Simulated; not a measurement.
**C2H6MoS2: trial inputs and their diagnosis**

Aim: try 3 inputs for C2H6MoS2 as typed, read how each ends, and find what has to change.

Computed with an electronic-structure code, Gaussian basis. Level: the settings change from run to run.

**1. The geometry**

The structure was relaxed beforehand with PBE0-D4 in a triple-zeta def2 set. Mo takes a core potential in def2 sets; no spin-orbit term is included.

SMILES `[CH3][Mo]([CH3])(=[S])=[S]`, 11 atoms, charge 0, spin multiplicity 1.

Atoms are counted from 1 here; the program's logs count them from 0.

Bond lengths: C1–Mo2 2.081 Å, C1–H6 1.096 Å, C1–H7 1.096 Å, C1–H8 1.091 Å, Mo2–C3 2.081 Å, Mo2–S4 2.093 Å, Mo2–S5 2.093 Å, C3–H9 1.091 Å, C3–H10 1.096 Å, C3–H11 1.096 Å. Angles: Mo2–C1–H6 107.5°, Mo2–C1–H7 107.4°, Mo2–C1–H8 113.3°, H6–C1–H7 110.4°, H6–C1–H8 109.1°, H7–C1–H8 109.1°, C1–Mo2–C3 113.7°, C1–Mo2–S4 108.0°, C1–Mo2–S5 107.9°, C3–Mo2–S4 107.9°, C3–Mo2–S5 108.0°, S4–Mo2–S5 111.3°, Mo2–C3–H9 113.3°, Mo2–C3–H10 107.5°, Mo2–C3–H11 107.5°, H9–C3–H10 109.1°, H9–C3–H11 109.1°, H10–C3–H11 110.4°.

**2. Input 1**

in.yaml reads:

```yaml
crystal:
  periodic: [false, false, false]
  atoms:
    - {symbol: C, position_ang: [-1.763572, 0.383234, 0.321161]}
    - {symbol: Mo, position_ang: [0.104456, 0.110261, -0.780694]}
    - {symbol: C, position_ang: [1.604389, -0.605659, 0.606915]}
    - {symbol: S, position_ang: [-0.224029, -1.172070, -2.203022]}
    - {symbol: S, position_ang: [0.539111, 2.109912, -1.477042]}
    - {symbol: H, position_ang: [-1.879439, -0.607077, 0.804423]}
    - {symbol: H, position_ang: [-1.472578, 1.008614, 1.045185]}
    - {symbol: H, position_ang: [-2.435228, 0.814829, -0.344982]}
    - {symbol: H, position_ang: [2.615512, -0.748165, -0.150006]}
    - {symbol: H, position_ang: [1.297104, -1.452749, 0.871928]}
    - {symbol: H, position_ang: [1.856711, 0.211300, 1.480887]}
basis:
  gaussian: {orbitals: def2-TZVPP}
magnetization: {spin_polarized: true, initial_magnetization: 6}
hamiltonian: {xc: {name: PBE-QIDH}}
output: {forces: true}
```

Run with:

```sh
$ dft run in.yaml --threads 4 --pin off --events-out ev --progress --plain --max-ram 11315MiB
```

The program printed:

```text
Functional definition: PBE-QIDH
  name "PBE-QIDH"
  cite "Brémond, Sancho-García, Pérez-Jiménez & Adamo, J. Chem. Phys. 141, 031101 (2014) doi:10.1063/1.4890314"
  cite "Perdew, Burke & Ernzerhof, Phys. Rev. Lett. 77, 3865 (1996) doi:10.1103/PhysRevLett.77.3865"
  parameter a = 3^(-1/3)
  parameter c = 1/3
  exchange = (1 - a)*pbe_x + a*exact_x
  correlation = (1 - c)*pbe_c + c*(mp2_os + mp2_ss)
1696 factors; integrals over basis functions are off by at most 1.0e-3 eV
mean field evaluation 1: about -25649.0459 eV, gradient 4.4e1 eV
mean field evaluation 2: about -25649.0603 eV, gradient 4.4e1 eV
mean field evaluation 4: about -25659.5830 eV, gradient 1.2e1 eV
mean field evaluation 8: about -25661.3272 eV, gradient 1.5e0 eV
mean field evaluation 16: about -25661.5861 eV, gradient 3.1e-1 eV
mean field evaluation 32: about -25661.6248 eV, gradient 5.2e-2 eV
mean field evaluation 64: about -25661.6263 eV, gradient 7.7e-5 eV
mean field evaluation 96: about -25661.5060 eV, gradient 6.0e-1 eV
mean field evaluation 128: about -25652.4799 eV, gradient 3.8e1 eV
mean field evaluation 160: about -25659.3353 eV, gradient 6.1e0 eV
Error: SIGTERM received: run cancelled behind 191 evaluations of the mean field
```

Run time: 91 s. Hardware: 4 threads of Arm Neoverse V2, shared host.

Diagnosis: Time ran out. The spin is set far too high for this molecule. Its coordinates are also moved off the relaxed structure (shortest distance 0.94 Å, against 1.09 Å), and have to be restored too. It asks for 6 unpaired electrons; the ground state has 0. Cure: set initial_magnetization back to that of the ground state.

**3. Input 2**

in.yaml reads:

```yaml
crystal:
  periodic: [false, false, false]
  atoms:
    - {symbol: C, position_ang: [-1.733465, 0.430839, 0.300167]}
    - {symbol: Mo, position_ang: [0.047506, 0.148059, -0.684378]}
    - {symbol: C, position_ang: [1.660388, -0.571705, 0.470975]}
    - {symbol: S, position_ang: [-0.267403, -1.181524, -2.262271]}
    - {symbol: S, position_ang: [0.594096, 2.016440, -1.504432]}
    - {symbol: H, position_ang: [-2.034432, -0.604180, 0.682129]}
    - {symbol: H, position_ang: [-1.518766, 1.003584, 1.136108]}
    - {symbol: H, position_ang: [-2.539279, 0.813866, -0.266641]}
    - {symbol: H, position_ang: [2.530762, -0.681239, -0.131648]}
    - {symbol: H, position_ang: [1.349127, -1.471541, 0.871639]}
    - {symbol: H, position_ang: [1.785540, 0.131035, 1.276248]}
basis:
  gaussian: {orbitals: "6-311G**"}
hamiltonian: {xc: {name: PBE0-DH}}
output: {forces: true}
```

The command is unchanged.

The program printed:

```text
Error: <dir> can't be read: No such file or directory (os error 2)
```

Run time: 0.05 s. Hardware: 4 threads of Arm Neoverse V2, shared host.

**Diagnosis.** The run ended at the input check. The line that matters: «<dir> can't be read: No such file or directory (os error 2)» The program finds no basis under the name given. Fix: choose a basis that the program's library holds for every element. Its coordinates are also moved off the relaxed structure.

**4. Input 3**

in.yaml reads:

```yaml
crystal:
  periodic: [false, false, false]
  atoms:
    - {symbol: C, position_ang: [-1.196039, 0.227549, 0.238341]}
    - {symbol: Mo, position_ang: [0.045506, 0.109878, -0.494629]}
    - {symbol: C, position_ang: [0.985490, -0.399527, 0.272193]}
    - {symbol: S, position_ang: [-0.153167, -0.719349, -1.359774]}
    - {symbol: S, position_ang: [0.443116, 1.222361, -1.006501]}
    - {symbol: H, position_ang: [-1.392561, -0.363949, 0.436695]}
    - {symbol: H, position_ang: [-1.064017, 0.644829, 0.699737]}
    - {symbol: H, position_ang: [-1.766035, 0.460257, -0.164122]}
    - {symbol: H, position_ang: [1.801654, -0.479684, -0.061902]}
    - {symbol: H, position_ang: [0.935218, -1.083374, 0.591062]}
    - {symbol: H, position_ang: [1.080326, 0.095827, 0.892707]}
basis:
  gaussian: {orbitals: def2-mTZVP, fitting: {mean_field: def2-universal-jkfit}}
hamiltonian: {xc: {name: B3LYP}}
accuracy: high
```

Same command.

The program printed:

```text
Functional definition: B3LYP
  name "B3LYP"
  cite "Stephens, Devlin, Chabalowski & Frisch, J. Phys. Chem. 98, 11623 (1994) doi:10.1021/j100096a001"
  cite "Becke, Phys. Rev. A 38, 3098 (1988) doi:10.1103/PhysRevA.38.3098"
  cite "Lee, Yang & Parr, Phys. Rev. B 37, 785 (1988) doi:10.1103/PhysRevB.37.785"
  cite "Vosko, Wilk & Nusair, Can. J. Phys. 58, 1200 (1980) doi:10.1139/p80-159"
  parameter a0 = 0.2
  parameter ax = 0.72
  parameter ac = 0.81
  exchange = (1 - a0 - ax)*slater_x + ax*b88_x + a0*exact_x
  correlation = (1 - ac)*vwn_rpa_c + ac*lyp_c
769 factors; integrals over basis functions are off by at most 1.2e0 eV
mean field evaluation 1: about -25479.7888 eV, gradient 2.0e2 eV
mean field evaluation 2: about -24978.4096 eV, gradient 4.8e2 eV
mean field evaluation 4: about -25548.7112 eV, gradient 4.9e1 eV
mean field evaluation 8: about -25553.2566 eV, gradient 7.1e-1 eV
mean field evaluation 16: about -25553.2598 eV, gradient 7.2e-4 eV
mean field -25553.25976086 eV, -939.0649755900 hartree, gradient 4.7e-8 eV, S^2 0.000000; 0 other end points of the search recorded, 0 dependent functions left out
reference -25553.25979864 eV, -939.0649769784 hartree; 32, 32 occupied and 101, 101 virtual orbitals, 769 factors
Total energy: -25553.25979864 eV, -939.0649769784 hartree
```

It took 3.5 s on 4 threads of Arm Neoverse V2, shared host; peak memory 0.31 GiB.

**Diagnosis.** It ended without an error, which proves nothing about the input. The geometry is squeezed well below its size. The shortest distance is 0.64 Å (C1–H7), against 1.09 Å in the relaxed molecule. Its energy is no property of the relaxed molecule. To mend it, use the relaxed coordinates.

**5. Summary**

| input | level | ended | cause | time |
| --- | --- | --- | --- | --- |
| 1 | PBE-QIDH/def2-TZVPP | timeout | the spin is set far too high for this molecule | 91 s |
| 2 | PBE0-DH/6-311G** | refused | the program finds no basis under the name given | 0.05 s |
| 3 | B3LYP/def2-mTZVP | converged | the geometry is squeezed well below its size | 3.5 s |

In words: 1 timeout, 1 refused, 1 converged. A refusal costs next to no computing time. The dangerous case is the input that converges on a wrong geometry, charge, spin, basis or grid: often only a look at the input shows it.
